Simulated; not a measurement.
**C5H8O2: one molecule under many settings**

Aim: run C5H8O2 under a spread of inputs, and see what each costs and gives.

Program: an electronic-structure code, Gaussian basis. Level of theory: the settings change from run to run. These are calculated values, not measurements.

## Step 1: The geometry

The geometry comes from an earlier relaxation with PBE0-D4 in a triple-zeta def2 set; it is a stationary point, not always the lowest conformer.

SMILES `O=C1CCCCO1`, 15 atoms, charge 0, spin multiplicity 1.

Atoms are counted from 1 here; the program's logs count them from 0.

Bond lengths: O1–C2 1.198 Å, C2–C3 1.512 Å, C2–O7 1.345 Å, C3–C4 1.519 Å, C3–H8 1.090 Å, C3–H9 1.096 Å, C4–C5 1.515 Å, C4–H10 1.092 Å, C4–H11 1.096 Å, C5–C6 1.508 Å, C5–H12 1.095 Å, C5–H13 1.093 Å, C6–O7 1.430 Å, C6–H14 1.091 Å, C6–H15 1.096 Å. Angles: O1–C2–C3 122.1°, O1–C2–O7 118.8°, C3–C2–O7 118.9°, C2–C3–C4 115.8°, C2–C3–H8 106.7°, C2–C3–H9 104.8°, C4–C3–H8 112.9°, C4–C3–H9 109.8°, H8–C3–H9 106.1°, C3–C4–C5 108.7°, C3–C4–H10 110.2°, C3–C4–H11 110.1°, C5–C4–H10 111.6°, C5–C4–H11 109.4°, H10–C4–H11 106.8°, C4–C5–C6 108.9°, C4–C5–H12 110.3°, C4–C5–H13 111.8° and more.

## Step 2: wB97M-V/def2-SVPD

This run has charge +1, multiplicity 2, a point charge of -1.00 e beside it.

The input, in.yaml:

```yaml
crystal:
  periodic: [false, false, false]
  atoms:
    - {symbol: O, position_ang: [-1.650626, -2.028540, 1.155503]}
    - {symbol: C, position_ang: [-1.022554, -1.129966, 0.673484]}
    - {symbol: C, position_ang: [0.489016, -1.130319, 0.644241]}
    - {symbol: C, position_ang: [1.130585, -0.160853, -0.333152]}
    - {symbol: C, position_ang: [0.408870, 1.168619, -0.243513]}
    - {symbol: C, position_ang: [-1.046704, 0.957758, -0.575924]}
    - {symbol: O, position_ang: [-1.681445, -0.051094, 0.213526]}
    - {symbol: H, position_ang: [0.799366, -2.163196, 0.483830]}
    - {symbol: H, position_ang: [0.788175, -0.878548, 1.668568]}
    - {symbol: H, position_ang: [2.196025, -0.056331, -0.116032]}
    - {symbol: H, position_ang: [1.052540, -0.548225, -1.355019]}
    - {symbol: H, position_ang: [0.506470, 1.586002, 0.764637]}
    - {symbol: H, position_ang: [0.822591, 1.902100, -0.940717]}
    - {symbol: H, position_ang: [-1.636791, 1.860093, -0.410594]}
    - {symbol: H, position_ang: [-1.155529, 0.672491, -1.628848]}
basis:
  gaussian: {orbitals: def2-SVPD, point_charges: [{charge: -1.00, position_ang: [6.425, 0.008, -0.570]}]}
total_charge: 1
magnetization: {spin_polarized: true, initial_magnetization: 1}
hamiltonian: {xc: {name: wB97M-V}}
output: {forces: true}
```

Command:

```console
$ dft run in.yaml --threads 2 --pin off --events-out ev --progress --plain --max-ram 22528MiB --backend cpu
```

What it wrote, shortened:

```text
Functional definition: wB97M-V
  name "wB97M-V"
  cite "Mardirossian & Head-Gordon, J. Chem. Phys. 144, 214110 (2016) doi:10.1063/1.4952647"
  cite "Becke, J. Chem. Phys. 107, 8554 (1997) doi:10.1063/1.475007"
  cite "Vydrov & Van Voorhis, J. Chem. Phys. 133, 244103 (2010) doi:10.1063/1.3521275"
  # Of w^i u^j: cxij and so on, Table III.
[...]
  gx(w, u) = 1 - cx + cx01*u + cx10*w
  gss(w, u) = css00 + css04*u^4 + css10*w + css20*w^2 + css43*w^4*u^3
  gos(w, u) = cos00 + cos10*w + (cos20 + cos21*u)*w^2 + (cos60 + cos61*u)*w^6
[...]
      + integral(e_c_pw_mod_opposite_spin*gos(b97_w_opposite, b97_u_opposite)) + vv10(b, c)
1727 factors; their error is unknown
649 factors; integrals over basis functions are off by at most 1.9e-5 eV
[...]
mean field -9391.89436037 eV, -345.1457516890 hartree, gradient 3.9e-5 eV, S^2 0.756902; 4 other end points of the search recorded, 0 dependent functions left out
[...]
reference -9391.89442405 eV, -345.1457540292 hartree; 27, 26 occupied and 183, 184 virtual orbitals, 1727 factors
Total energy: -9391.89442405 eV, -345.1457540292 hartree
Atom 0 at    -1.650626    -2.028540     1.155503 Å, force    -0.568281    -1.733993     0.873089 eV/Å
Atom 1 at    -1.022554    -1.129966     0.673484 Å, force    -0.681167     4.325431    -1.823341 eV/Å
Atom 2 at     0.489016    -1.130319     0.644241 Å, force     1.456248    -0.903561     0.235486 eV/Å
Atom 3 at     1.130585    -0.160853    -0.333152 Å, force    -1.075014     0.204226    -0.605761 eV/Å
Atom 4 at     0.408870     1.168619    -0.243513 Å, force     0.166149     0.102811     0.244264 eV/Å
Atom 5 at    -1.046704     0.957758    -0.575924 Å, force     0.634002     0.737861    -0.849671 eV/Å
Atom 6 at    -1.681445    -0.051094     0.213526 Å, force     0.282255    -2.231322     1.058505 eV/Å
Atom 7 at     0.799366    -2.163196     0.483830 Å, force     0.143757    -0.251467     0.007144 eV/Å
Atom 8 at     0.788175    -0.878548     1.668568 Å, force    -0.201105    -0.002725     0.360127 eV/Å
Atom 9 at     2.196025    -0.056331    -0.116032 Å, force     0.344616    -0.178258     0.324191 eV/Å
Atom 10 at     1.052540    -0.548225    -1.355019 Å, force     0.128818    -0.105470    -0.116837 eV/Å
Atom 11 at     0.506470     1.586002     0.764637 Å, force     0.037863     0.138565     0.129407 eV/Å
Atom 12 at     0.822591     1.902100    -0.940717 Å, force     0.033537     0.044252    -0.088144 eV/Å
Atom 13 at    -1.636791     1.860093    -0.410594 Å, force    -0.185833     0.021956     0.213582 eV/Å
Atom 14 at    -1.155529     0.672491    -1.628848 Å, force    -0.139198    -0.153039    -0.005448 eV/Å
Dipole moment:     0.617722     0.037310    -0.083567 e Å
```

Run time: 82 s. Hardware: 2 threads of AMD EPYC 7R13, shared host; peak memory 1.7 GiB.

Largest force 4.743 eV/Å, ⟨S²⟩ 0.757.

## Step 3: PBE-QIDH/def2-TZVPD

Options: atoms shaken by 0.15 Å, density fitting with def2-universal-jkfit, a point charge of 1.00 e beside it.

The input, in.yaml:

```yaml
crystal:
  periodic: [false, false, false]
  atoms:
    - {symbol: O, position_ang: [-1.787556, -2.170073, 1.115137]}
    - {symbol: C, position_ang: [-1.202837, -1.124964, 0.689069]}
    - {symbol: C, position_ang: [0.604727, -0.934311, 0.650216]}
    - {symbol: C, position_ang: [1.008328, 0.019377, -0.449374]}
    - {symbol: C, position_ang: [0.755146, 1.099575, -0.240514]}
    - {symbol: C, position_ang: [-0.994343, 0.746255, -0.545151]}
    - {symbol: O, position_ang: [-1.686788, 0.198595, 0.078286]}
    - {symbol: H, position_ang: [0.751266, -1.903363, 0.454939]}
    - {symbol: H, position_ang: [0.569887, -0.821324, 1.688509]}
    - {symbol: H, position_ang: [2.282208, 0.048317, -0.056932]}
    - {symbol: H, position_ang: [0.705728, -0.632562, -1.353749]}
    - {symbol: H, position_ang: [0.718757, 1.555823, 0.873013]}
    - {symbol: H, position_ang: [0.631148, 2.018520, -1.001362]}
    - {symbol: H, position_ang: [-1.443068, 2.050535, -0.347738]}
    - {symbol: H, position_ang: [-1.038002, 0.595099, -1.805486]}
basis:
  gaussian: {orbitals: def2-TZVPD, fitting: {mean_field: def2-universal-jkfit}, point_charges: [{charge: 1.00, position_ang: [6.743, 0.869, -0.262]}]}
hamiltonian: {xc: {name: PBE-QIDH}}
```

Command:

```console
$ dft run in.yaml --threads 2 --pin off --events-out ev --progress --plain --max-ram 22528MiB --backend cuda --devices 0, --max-vram 18GiB
```

What it wrote, shortened:

```text
Functional definition: PBE-QIDH
  name "PBE-QIDH"
  cite "Brémond, Sancho-García, Pérez-Jiménez & Adamo, J. Chem. Phys. 141, 031101 (2014) doi:10.1063/1.4890314"
  cite "Perdew, Burke & Ernzerhof, Phys. Rev. Lett. 77, 3865 (1996) doi:10.1103/PhysRevLett.77.3865"
[...]
673 factors; integrals over basis functions are off by at most 8.8e-1 eV
[...]
mean field -9373.10801381 eV, -344.4553661866 hartree, gradient 5.6e-6 eV, S^2 0.000000; 0 other end points of the search recorded, 0 dependent functions left out
7 core orbitals not correlated: weight in the atoms' cores, before any rotation towards them, 1.000 or more for the frozen orbitals, at most 0.000 for the correlated occupied ones
reference -9373.10803357 eV, -344.4553669129 hartree; 20, 20 occupied and 310, 310 virtual orbitals, 673 factors
second order -41.49932286 eV of doubles, -0.00000000 eV of singles
Total energy: -9386.94114119 eV, -344.9637242415 hartree
```

Run time: 3 s. Hardware: 1 × H100 (card shared with other runs) with 2 threads of AMD EPYC 7R13, shared host; peak host memory 1.2 GiB.

## Step 4: wB97X/cc-pVTZ

This run has multiplicity 3.

The input, in.yaml:

```yaml
crystal:
  periodic: [false, false, false]
  atoms:
    - {symbol: O, position_ang: [-1.650626, -2.028540, 1.155503]}
    - {symbol: C, position_ang: [-1.022554, -1.129966, 0.673484]}
    - {symbol: C, position_ang: [0.489016, -1.130319, 0.644241]}
    - {symbol: C, position_ang: [1.130585, -0.160853, -0.333152]}
    - {symbol: C, position_ang: [0.408870, 1.168619, -0.243513]}
    - {symbol: C, position_ang: [-1.046704, 0.957758, -0.575924]}
    - {symbol: O, position_ang: [-1.681445, -0.051094, 0.213526]}
    - {symbol: H, position_ang: [0.799366, -2.163196, 0.483830]}
    - {symbol: H, position_ang: [0.788175, -0.878548, 1.668568]}
    - {symbol: H, position_ang: [2.196025, -0.056331, -0.116032]}
    - {symbol: H, position_ang: [1.052540, -0.548225, -1.355019]}
    - {symbol: H, position_ang: [0.506470, 1.586002, 0.764637]}
    - {symbol: H, position_ang: [0.822591, 1.902100, -0.940717]}
    - {symbol: H, position_ang: [-1.636791, 1.860093, -0.410594]}
    - {symbol: H, position_ang: [-1.155529, 0.672491, -1.628848]}
basis:
  gaussian: {orbitals: cc-pVTZ}
magnetization: {spin_polarized: true, initial_magnetization: 2}
hamiltonian: {xc: {name: wB97X}}
```

The command is unchanged.

What it wrote, shortened:

```text
Functional definition: wB97X
  name "wB97X"
  cite "Chai & Head-Gordon, J. Chem. Phys. 128, 084106 (2008) doi:10.1063/1.2834918"
  cite "Becke, J. Chem. Phys. 107, 8554 (1997) doi:10.1063/1.475007"
[...]
  # The coefficients of nought are those of the uniform gas.
[...]
      + exact_x_lr(omega)
[...]
      + integral(e_c_pw_opposite_spin*poly(b97_u_opposite, 1, cos1, cos2, cos3, cos4))
1634 factors; their error is unknown
417 factors; integrals over basis functions are off by at most 5.5e-6 eV
[...]
mean field -9405.58490476 eV, -345.6488699156 hartree, gradient 8.1e-6 eV, S^2 2.007182; 2 other end points of the search recorded, 0 dependent functions left out
reference -9405.58487465 eV, -345.6488688091 hartree; 28, 26 occupied and 294, 296 virtual orbitals, 1634 factors
Total energy: -9405.58487465 eV, -345.6488688091 hartree
```

Run time: 7 s. Hardware: 1 × H100 (card shared with other runs) with 2 threads of AMD EPYC 7R13, shared host; peak host memory 1.1 GiB.

⟨S²⟩ 2.007.

## Step 5: r2SCAN/cc-pVDZ

Set apart from the defaults: coordinates scaled by 1.12, density fitting with def2-universal-jkfit, rVV10 dispersion, high accuracy.

The input, in.yaml:

```yaml
crystal:
  periodic: [false, false, false]
  atoms:
    - {symbol: O, position_ang: [-1.848702, -2.271965, 1.294163]}
    - {symbol: C, position_ang: [-1.145261, -1.265562, 0.754302]}
    - {symbol: C, position_ang: [0.547698, -1.265957, 0.721550]}
    - {symbol: C, position_ang: [1.266255, -0.180156, -0.373130]}
    - {symbol: C, position_ang: [0.457935, 1.308853, -0.272735]}
    - {symbol: C, position_ang: [-1.172308, 1.072689, -0.645034]}
    - {symbol: O, position_ang: [-1.883218, -0.057226, 0.239149]}
    - {symbol: H, position_ang: [0.895290, -2.422779, 0.541889]}
    - {symbol: H, position_ang: [0.882756, -0.983974, 1.868797]}
    - {symbol: H, position_ang: [2.459548, -0.063091, -0.129956]}
    - {symbol: H, position_ang: [1.178845, -0.614013, -1.517622]}
    - {symbol: H, position_ang: [0.567246, 1.776323, 0.856394]}
    - {symbol: H, position_ang: [0.921302, 2.130352, -1.053603]}
    - {symbol: H, position_ang: [-1.833206, 2.083305, -0.459865]}
    - {symbol: H, position_ang: [-1.294192, 0.753190, -1.824310]}
basis:
  gaussian: {orbitals: cc-pVDZ, fitting: {mean_field: def2-universal-jkfit}}
hamiltonian: {xc: {name: r2SCAN}, dispersion: rvv10}
accuracy: high
output: {forces: true}
```

Command:

```console
$ dft run in.yaml --threads 2 --pin off --events-out ev --progress --plain --max-ram 22528MiB --backend cpu
```

What it wrote, shortened:

```text
Functional definition: r2SCAN+rVV10
  name "r2SCAN+rVV10"
  cite "Furness, Kaplan, Ning, Perdew & Sun, J. Phys. Chem. Lett. 11, 8208 (2020) doi:10.1021/acs.jpclett.0c02405"
  cite "Furness, Kaplan, Ning, Perdew & Sun, J. Phys. Chem. Lett. 11, 9248 (2020) doi:10.1021/acs.jpclett.0c03077"
  cite "Vydrov & Van Voorhis, J. Chem. Phys. 133, 244103 (2010) doi:10.1063/1.3521275"
  cite "Sabatini, Gorni & de Gironcoli, Phys. Rev. B 87, 041108(R) (2013) doi:10.1103/PhysRevB.87.041108"
  cite "Ning et al., Phys. Rev. B 106, 075422 (2022) doi:10.1103/PhysRevB.106.075422"
  parent "r2scan"
[...]
673 factors; integrals over basis functions are off by at most 3.0e-1 eV
[...]
mean field -9398.78263836 eV, -345.3988912360 hartree, gradient 4.1e-8 eV, S^2 0.000000; 0 other end points of the search recorded, 0 dependent functions left out
[...]
Atom 5 at    -1.172308     1.072689    -0.645034 Å, force     0.532305    -0.021559    -0.231525 eV/Å
Atom 6 at    -1.883218    -0.057226     0.239149 Å, force     2.645331    -1.121408    -0.075087 eV/Å
Atom 7 at     0.895290    -2.422779     0.541889 Å, force    -0.907749     2.784623     0.329440 eV/Å
Atom 8 at     0.882756    -0.983974     1.868797 Å, force    -0.847157    -0.572576    -2.723326 eV/Å
Atom 9 at     2.459548    -0.063091    -0.129956 Å, force    -2.894829    -0.246332    -0.447412 eV/Å
Atom 10 at     1.178845    -0.614013    -1.517622 Å, force     0.086954     1.021113     2.748458 eV/Å
Atom 11 at     0.567246     1.776323     0.856394 Å, force    -0.324682    -1.217212    -2.663851 eV/Å
Atom 12 at     0.921302     2.130352    -1.053603 Å, force    -1.129591    -2.034913     1.754642 eV/Å
Atom 13 at    -1.833206     2.083305    -0.459865 Å, force     1.538097    -2.586089    -0.210695 eV/Å
Atom 14 at    -1.294192     0.753190    -1.824310 Å, force     0.301179     0.574993     2.894231 eV/Å
Dipole moment:     0.754895     0.621631    -0.393418 e Å
```

It took 30 s on 2 threads of AMD EPYC 7R13, shared host.

Largest force 8.401 eV/Å, dipole 5.06 D.

## Step 6: PBE-QIDH/def2-SVPD

Options: multiplicity 3, atoms shaken by 0.15 Å.

The input, in.yaml:

```yaml
crystal:
  periodic: [false, false, false]
  atoms:
    - {symbol: O, position_ang: [-1.848999, -1.909993, 1.134694]}
    - {symbol: C, position_ang: [-0.888437, -1.271245, 0.761478]}
    - {symbol: C, position_ang: [0.629420, -1.168646, 0.346805]}
    - {symbol: C, position_ang: [1.039188, -0.156860, -0.527031]}
    - {symbol: C, position_ang: [0.422072, 1.159401, -0.189953]}
    - {symbol: C, position_ang: [-1.204556, 1.070404, -0.655703]}
    - {symbol: O, position_ang: [-1.778838, -0.171416, -0.262838]}
    - {symbol: H, position_ang: [0.797539, -1.923068, 0.291362]}
    - {symbol: H, position_ang: [0.808801, -0.671710, 1.753849]}
    - {symbol: H, position_ang: [2.317799, -0.272260, -0.173253]}
    - {symbol: H, position_ang: [1.120480, -0.203861, -1.340825]}
    - {symbol: H, position_ang: [0.615481, 1.616455, 0.778288]}
    - {symbol: H, position_ang: [1.131959, 1.776458, -0.843125]}
    - {symbol: H, position_ang: [-1.396912, 1.627479, -0.395011]}
    - {symbol: H, position_ang: [-1.144069, 0.713209, -1.428909]}
basis:
  gaussian: {orbitals: def2-SVPD}
magnetization: {spin_polarized: true, initial_magnetization: 2}
hamiltonian: {xc: {name: PBE-QIDH}}
```

Same command.

What it wrote, shortened:

```text
Functional definition: PBE-QIDH
  name "PBE-QIDH"
  cite "Brémond, Sancho-García, Pérez-Jiménez & Adamo, J. Chem. Phys. 141, 031101 (2014) doi:10.1063/1.4890314"
  cite "Perdew, Burke & Ernzerhof, Phys. Rev. Lett. 77, 3865 (1996) doi:10.1103/PhysRevLett.77.3865"
[...]
2086 factors; integrals over basis functions are off by at most 9.0e-4 eV
[...]
mean field -9350.70271719 eV, -343.6319867226 hartree, gradient 9.6e-6 eV, S^2 2.038210; 2 other end points of the search recorded, 0 dependent functions left out
7 core orbitals not correlated: weight in the atoms' cores, before any rotation towards them, 1.000 or more for the frozen orbitals, at most 0.000 for the correlated occupied ones
reference -9350.70273662 eV, -343.6319874368 hartree; 21, 19 occupied and 182, 184 virtual orbitals, 2086 factors
second order -33.23449428 eV of doubles, -0.00000000 eV of singles
Total energy: -9361.78090138 eV, -344.0391024827 hartree
```

Wall time 46 s (2 threads of AMD EPYC 7R13, shared host); peak memory 1.1 GiB.

⟨S²⟩ 2.038.

## Step 7: PBE/cc-pVTZ-DK

This run has D3(BJ) dispersion.

The input, in.yaml:

```yaml
crystal:
  periodic: [false, false, false]
  atoms:
    - {symbol: O, position_ang: [-1.650626, -2.028540, 1.155503]}
    - {symbol: C, position_ang: [-1.022554, -1.129966, 0.673484]}
    - {symbol: C, position_ang: [0.489016, -1.130319, 0.644241]}
    - {symbol: C, position_ang: [1.130585, -0.160853, -0.333152]}
    - {symbol: C, position_ang: [0.408870, 1.168619, -0.243513]}
    - {symbol: C, position_ang: [-1.046704, 0.957758, -0.575924]}
    - {symbol: O, position_ang: [-1.681445, -0.051094, 0.213526]}
    - {symbol: H, position_ang: [0.799366, -2.163196, 0.483830]}
    - {symbol: H, position_ang: [0.788175, -0.878548, 1.668568]}
    - {symbol: H, position_ang: [2.196025, -0.056331, -0.116032]}
    - {symbol: H, position_ang: [1.052540, -0.548225, -1.355019]}
    - {symbol: H, position_ang: [0.506470, 1.586002, 0.764637]}
    - {symbol: H, position_ang: [0.822591, 1.902100, -0.940717]}
    - {symbol: H, position_ang: [-1.636791, 1.860093, -0.410594]}
    - {symbol: H, position_ang: [-1.155529, 0.672491, -1.628848]}
basis:
  gaussian: {orbitals: cc-pVTZ-DK}
hamiltonian: {xc: {name: PBE}, dispersion: d3bj}
```

Command:

```console
$ dft run in.yaml --threads 2 --pin off --events-out ev --progress --plain --max-ram 22528MiB --backend cuda --devices 0, --max-vram 18GiB
```

What it wrote:

```text
Functional definition: PBE
  name "PBE"
  cite "Perdew, Burke & Ernzerhof, Phys. Rev. Lett. 77, 3865 (1996) doi:10.1103/PhysRevLett.77.3865"
  parent pbe
  parameter kappa = 0.804
  parameter beta = 0.06672455060314922
  exchange = pbe_x(kappa = kappa, mu = beta*pi^2/3)
  correlation = pbe_c(beta = beta)
1639 factors; their error is unknown
mean field evaluation 1: about -9391.2596 eV, gradient 8.6e1 eV
mean field evaluation 2: about -9365.8082 eV, gradient 1.4e2 eV
mean field evaluation 4: about -9406.2020 eV, gradient 1.8e1 eV
mean field evaluation 8: about -9406.8176 eV, gradient 1.8e-1 eV
mean field evaluation 16: about -9406.7745 eV, gradient 6.9e-4 eV
mean field -9406.77446333 eV, -345.6925853865 hartree, gradient 4.4e-5 eV, S^2 0.000000; 0 other end points of the search recorded, 0 dependent functions left out
reference -9406.77450277 eV, -345.6925868361 hartree; 27, 27 occupied and 295, 295 virtual orbitals, 1639 factors
Total energy: -9407.12568345 eV, -345.7054924881 hartree
Relativity: scalar
```

Wall time 2.6 s (1 × H100 (card shared with other runs) with 2 threads of AMD EPYC 7R13, shared host); peak host memory 0.86 GiB.

## Step 8: wPBEh/def2-TZVPD

This run has multiplicity 3, relativity set to scalar.

Edit in.yaml of step 7 so:

```diff
@@ -19,3 +19,5 @@
 basis:
-  gaussian: {orbitals: cc-pVTZ-DK}
-hamiltonian: {xc: {name: PBE}, dispersion: d3bj}
+  gaussian: {orbitals: def2-TZVPD}
+magnetization: {spin_polarized: true, initial_magnetization: 2}
+hamiltonian: {xc: {name: wPBEh}, pseudopotentials: {relativity: scalar}}
+output: {forces: true}
```

Same command.

What it wrote, shortened:

```text
Functional definition: wPBEh
  name "wPBEh"
  cite "Heyd, Scuseria & Ernzerhof, J. Chem. Phys. 118, 8207 (2003) doi:10.1063/1.1564060"
  cite "Krukau, Vydrov, Izmaylov & Scuseria, J. Chem. Phys. 125, 224106 (2006) doi:10.1063/1.2404663"
  cite "Heyd & Scuseria, J. Chem. Phys. 120, 7274 (2004) doi:10.1063/1.1668634"
  cite "Ernzerhof & Perdew, J. Chem. Phys. 109, 3313 (1998) doi:10.1063/1.476928"
  cite "Perdew, Burke & Ernzerhof, Phys. Rev. Lett. 77, 3865 (1996) doi:10.1103/PhysRevLett.77.3865"
  parent pbe
[...]
1646 factors; their error is unknown
214 factors; integrals over basis functions are off by at most 6.2e-7 eV
[...]
mean field -9403.25942391 eV, -345.5634100705 hartree, gradient 2.7e-5 eV, S^2 2.007268; 2 other end points of the search recorded, 0 dependent functions left out
[...]
Atom 5 at    -1.046704     0.957758    -0.575924 Å, force    -0.105322    -0.650843     0.086002 eV/Å
Atom 6 at    -1.681445    -0.051094     0.213526 Å, force    -1.482138     1.864836     0.146357 eV/Å
Atom 7 at     0.799366    -2.163196     0.483830 Å, force     0.269421    -0.054516    -0.048219 eV/Å
Atom 8 at     0.788175    -0.878548     1.668568 Å, force     0.605872     0.147283     0.355664 eV/Å
Atom 9 at     2.196025    -0.056331    -0.116032 Å, force    -0.010884    -0.076133     0.210606 eV/Å
Atom 10 at     1.052540    -0.548225    -1.355019 Å, force    -0.030365    -0.008807     0.007769 eV/Å
Atom 11 at     0.506470     1.586002     0.764637 Å, force     0.016162    -0.012628     0.011632 eV/Å
Atom 12 at     0.822591     1.902100    -0.940717 Å, force    -0.003812    -0.011319    -0.000383 eV/Å
Atom 13 at    -1.636791     1.860093    -0.410594 Å, force    -0.048702    -0.053515     0.087724 eV/Å
Atom 14 at    -1.155529     0.672491    -1.628848 Å, force     0.088516    -0.054601    -0.105203 eV/Å
Dipole moment:     0.463350     0.371067    -0.249691 e Å
```

Wall time 7.5 s (1 × H100 (card shared with other runs) with 2 threads of AMD EPYC 7R13, shared host); peak host memory 1 GiB.

Largest force 9.371 eV/Å, dipole 3.09 D, ⟨S²⟩ 2.007.

(Part 1 of 2 ends here.)
